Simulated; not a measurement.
# Cs (Fm-3m): from the listed cell to zero pressure

Aim: the volume at which the pressure of Cs (Fm-3m) vanishes. Whether the element takes this structure at low temperature is a separate question.

This is Cs in the fcc structure; at room conditions it is bcc.

Computed with an electronic-structure code (DFT PBE, scalar-relativistic, plane waves, PAW, unless a step's input says otherwise).

### Step 1. The system as given

Symmetry: Fm-3m, No. 225, cubic system. The conventional cell has a = 7.897 Å, b = 7.897 Å, c = 7.897 Å, α = 90.00°, β = 90.00°, γ = 90.00°.

As a file:

```
CELL_PARAMETERS angstrom
0.00000 3.94834 3.94834
3.94834 0.00000 3.94834
3.94834 3.94834 0.00000
ATOMIC_POSITIONS crystal
Cs 0.00000 0.00000 0.00000
```

### Step 2. First run, at the start cell

input.yaml reads:

```yaml
crystal:
  lattice:
    - [0.0, 3.94833574, 3.94833574]
    - [3.94833574, 0.0, 3.94833574]
    - [3.94833574, 3.94833574, 0.0]
  atoms:
    - { symbol: Cs, position: [0.0, 0.0, 0.0] }
basis:
  ecutwfc: 420
  ecutrho_ratio: 4
kpoints:
  mp_grid: { grid: [10, 10, 10] }
hamiltonian:
  xc: pbe
scf:
  occupations: { method: gaussian, width: 0.05 }
output:
  forces: true
  stress: true
  eigenvalues: true
```

Started as:

```sh
$ dft run input.yaml --threads 1 --pin off --max-ram 2560MiB --backend cpu --events-out ev --progress --plain --runs-dir out
```

The program printed, cut to the lines that bear on the results:

```text
Warning: RAYON_NUM_THREADS=1 ignored (pool sized by the plan → 1); use --threads N
[...]
Pseudopotentials: kind: paw
Pseudopotential: Cs, paw, valence charge 9, recommended cutoff 420 eV (normal), Cs.paw
Functional definition: PBE
[...]
Crystal: 1 atoms, lattice volume = 123.104 Å³
Basis set: ecut = 420 eV, 2421 PW (Γ), exchange–correlation on 80×80×80 points (8 copies of the dense FFT grid, shifted against one another)
Bands: 9, of which v1, the nominal top of the filled ones, is band 5 counted from 1 (4 counted from 0)
Symmetry: 48 space group operations
Space group: Fm-3m (ITA 225), of the structure as read, at distance tolerance 5.0e-5 Å
k-points: 47 of 1000
[...]
SCF iter   1: F=—  HF=-5670.762244 eV  |F-HF|=—  |Δ(HF+E_count)|=         —  Δρ=2.85e-4  dr2=1.43e-4  ethr=1.77e-3  ⟨swp⟩=6.0  Hψ=3559  notcnv=0
[...]
SCF iter   6: F=-5670.762605 eV  HF=-5670.762605 eV  |F-HF|=2.73e-12  |Δ(HF+E_count)|=  6.37e-12  Δρ=2.41e-8  dr2=1.19e-12  ethr=1.00e-12  ⟨swp⟩=2.2  Hψ=1481  notcnv=0
[...]
SCF converged after 6 iterations
Free energy (F): -5670.762605 eV
[...]
E sigma→0 (E₀):  -5670.761646 eV
Entropy (-TS):   -0.001917 eV (-1.917 meV/atom)
Fermi energy:    1.929811 eV
[...]
--- Forces (eV/Å), atoms counted from 1 ---
  atom   1  Cs    -0.00000000    -0.00000000     0.00000000
[...]
--- Stress (GPa, compression-positive) ---
       -0.080674      -0.000000       0.000000
        0.000000      -0.080674       0.000000
        0.000000       0.000000      -0.080674
  P = ⅓ Tr σ = -0.0807 GPa (-0.807 kbar)
--- Band table (eV; the first three rows and the last of 47) ---
  k-point 0: bands = ["-21.9410", "-8.6965", "-8.6965", "-8.6965", "0.3377", "4.3555", "4.3555", "4.3555", "5.3764"]
[...]
```

Wall time 1.6 s (1 thread of INTEL XEON PLATINUM 8581C at 2.10GHz (Emerald Rapids), shared host); peak memory 0.45 GiB.

Read off: volume 123.104 Å³/atom, pressure -0.08 GPa, a metal on this mesh.

### Step 3. A new volume, run 2

input.yaml, as its differences from that of step 2:

```diff
@@ -2,5 +2,5 @@
   lattice:
-    - [0.0, 3.94833574, 3.94833574]
-    - [3.94833574, 0.0, 3.94833574]
-    - [3.94833574, 3.94833574, 0.0]
+    - [0.0, 3.9430642574, 3.9430642574]
+    - [3.9430642574, 0.0, 3.9430642574]
+    - [3.9430642574, 3.9430642574, 0.0]
   atoms:
```

Started as:

```sh
$ dft run input.yaml --threads 1 --pin off --max-ram 2560MiB --backend cpu --events-out ev --progress --plain --runs-dir out
```

The program printed, cut to the lines that bear on the results:

```text
Warning: RAYON_NUM_THREADS=1 ignored (pool sized by the plan → 1); use --threads N
[...]
Pseudopotentials: kind: paw
Pseudopotential: Cs, paw, valence charge 9, recommended cutoff 420 eV (normal), Cs.paw
Functional definition: PBE
[...]
Crystal: 1 atoms, lattice volume = 122.612 Å³
Basis set: ecut = 420 eV, 2421 PW (Γ), exchange–correlation on 80×80×80 points (8 copies of the dense FFT grid, shifted against one another)
Bands: 9, of which v1, the nominal top of the filled ones, is band 5 counted from 1 (4 counted from 0)
Symmetry: 48 space group operations
Space group: Fm-3m (ITA 225), of the structure as read, at distance tolerance 5.0e-5 Å
k-points: 47 of 1000
[...]
SCF iter   1: F=—  HF=-5670.762494 eV  |F-HF|=—  |Δ(HF+E_count)|=         —  Δρ=2.79e-4  dr2=1.28e-4  ethr=1.77e-3  ⟨swp⟩=6.0  Hψ=3561  notcnv=0
[...]
SCF iter   6: F=-5670.762842 eV  HF=-5670.762842 eV  |F-HF|=1.82e-12  |Δ(HF+E_count)|=  4.09e-11  Δρ=2.04e-8  dr2=5.81e-13  ethr=1.00e-12  ⟨swp⟩=2.2  Hψ=1463  notcnv=0
[...]
SCF converged after 6 iterations
Free energy (F): -5670.762842 eV
[...]
E sigma→0 (E₀):  -5670.761882 eV
Entropy (-TS):   -0.001920 eV (-1.920 meV/atom)
Fermi energy:    1.945928 eV
[...]
--- Forces (eV/Å), atoms counted from 1 ---
  atom   1  Cs    -0.00000000    -0.00000000     0.00000000
[...]
--- Stress (GPa, compression-positive) ---
       -0.073919       0.000000      -0.000000
        0.000000      -0.073919      -0.000000
        0.000000       0.000000      -0.073919
  P = ⅓ Tr σ = -0.0739 GPa (-0.739 kbar)
--- Band table (eV; the first three rows and the last of 47) ---
  k-point 0: bands = ["-21.9224", "-8.6775", "-8.6775", "-8.6775", "0.3496", "4.3738", "4.3738", "4.3738", "5.3985"]
[...]
```

It took 1.6 s on 1 thread of INTEL XEON PLATINUM 8581C at 2.10GHz (Emerald Rapids), shared host; peak memory 0.44 GiB.

This gives: volume 122.612 Å³/atom, pressure -0.07 GPa, metallic.

### Step 4. Volume adjusted, run 3

input.yaml, as its differences from that of step 3:

```diff
@@ -2,5 +2,5 @@
   lattice:
-    - [0.0, 3.9430642574, 3.9430642574]
-    - [3.9430642574, 0.0, 3.9430642574]
-    - [3.9430642574, 3.9430642574, 0.0]
+    - [0.0, 3.8912293295, 3.8912293295]
+    - [3.8912293295, 0.0, 3.8912293295]
+    - [3.8912293295, 3.8912293295, 0.0]
   atoms:
```

Started as:

```sh
$ dft run input.yaml --threads 1 --pin off --max-ram 2560MiB --backend cpu --events-out ev --progress --plain --runs-dir out
```

The program printed, cut to the lines that bear on the results:

```text
Warning: RAYON_NUM_THREADS=1 ignored (pool sized by the plan → 1); use --threads N
[...]
Pseudopotentials: kind: paw
Pseudopotential: Cs, paw, valence charge 9, recommended cutoff 420 eV (normal), Cs.paw
Functional definition: PBE
[...]
Crystal: 1 atoms, lattice volume = 117.839 Å³
Basis set: ecut = 420 eV, 2277 PW (Γ), exchange–correlation on 80×80×80 points (8 copies of the dense FFT grid, shifted against one another)
Bands: 9, of which v1, the nominal top of the filled ones, is band 5 counted from 1 (4 counted from 0)
Symmetry: 48 space group operations
Space group: Fm-3m (ITA 225), of the structure as read, at distance tolerance 4.9e-5 Å
k-points: 47 of 1000
[...]
SCF iter   1: F=—  HF=-5670.763672 eV  |F-HF|=—  |Δ(HF+E_count)|=         —  Δρ=2.79e-4  dr2=1.23e-4  ethr=1.77e-3  ⟨swp⟩=6.0  Hψ=3570  notcnv=0
[...]
SCF iter   6: F=-5670.763998 eV  HF=-5670.763998 eV  |F-HF|=1.50e-9  |Δ(HF+E_count)|=   3.03e-8  Δρ=6.39e-7  dr2=1.10e-9  ethr=1.81e-10  ⟨swp⟩=3.5  Hψ=1593  notcnv=0
[...]
SCF converged after 6 iterations
Free energy (F): -5670.763998 eV
[...]
E sigma→0 (E₀):  -5670.763023 eV
Entropy (-TS):   -0.001949 eV (-1.949 meV/atom)
Fermi energy:    2.109150 eV
[...]
--- Forces (eV/Å), atoms counted from 1 ---
  atom   1  Cs    -0.00000000    -0.00000000     0.00000000
[...]
--- Stress (GPa, compression-positive) ---
       -0.001451       0.000000       0.000000
       -0.000000      -0.001451      -0.000000
        0.000000      -0.000000      -0.001451
  P = ⅓ Tr σ = -0.0015 GPa (-0.015 kbar)
--- Band table (eV; the first three rows and the last of 47) ---
  k-point 0: bands = ["-21.7363", "-8.4865", "-8.4865", "-8.4865", "0.4717", "4.5588", "4.5588", "4.5588", "5.6215"]
[...]
```

It took 1.6 s on 1 thread of INTEL XEON PLATINUM 8581C at 2.10GHz (Emerald Rapids), shared host; peak memory 0.44 GiB.

Result: volume 117.839 Å³/atom, pressure 0.00 GPa, no gap.

### Step 5. The runs together

| run | functional | volume (Å³/atom) | pressure (GPa) | energy from the first of its functional (meV/atom) | k mesh |
| --- | --- | --- | --- | --- | --- |
| 1 | PBE | 123.104 | -0.08 | 0.0 | 10×10×10 |
| 2 | PBE | 122.612 | -0.07 | -0.2 | 10×10×10 |
| 3 | PBE | 117.839 | 0.00 | -1.4 | 10×10×10 |

### Step 6. Results

```
         quantity                                                                      value
           volume                                                            117.839 Å³/atom
         pressure                                                                   0.00 GPa
conventional cell  a = 7.782 Å, b = 7.782 Å, c = 7.782 Å, α = 90.00°, β = 90.00°, γ = 90.00°
  gap on the mesh                                                               none (metal)
```

The volume went from 123.10 to 117.84 Å³/atom (-4.3 %), where 0.00 GPa is left.
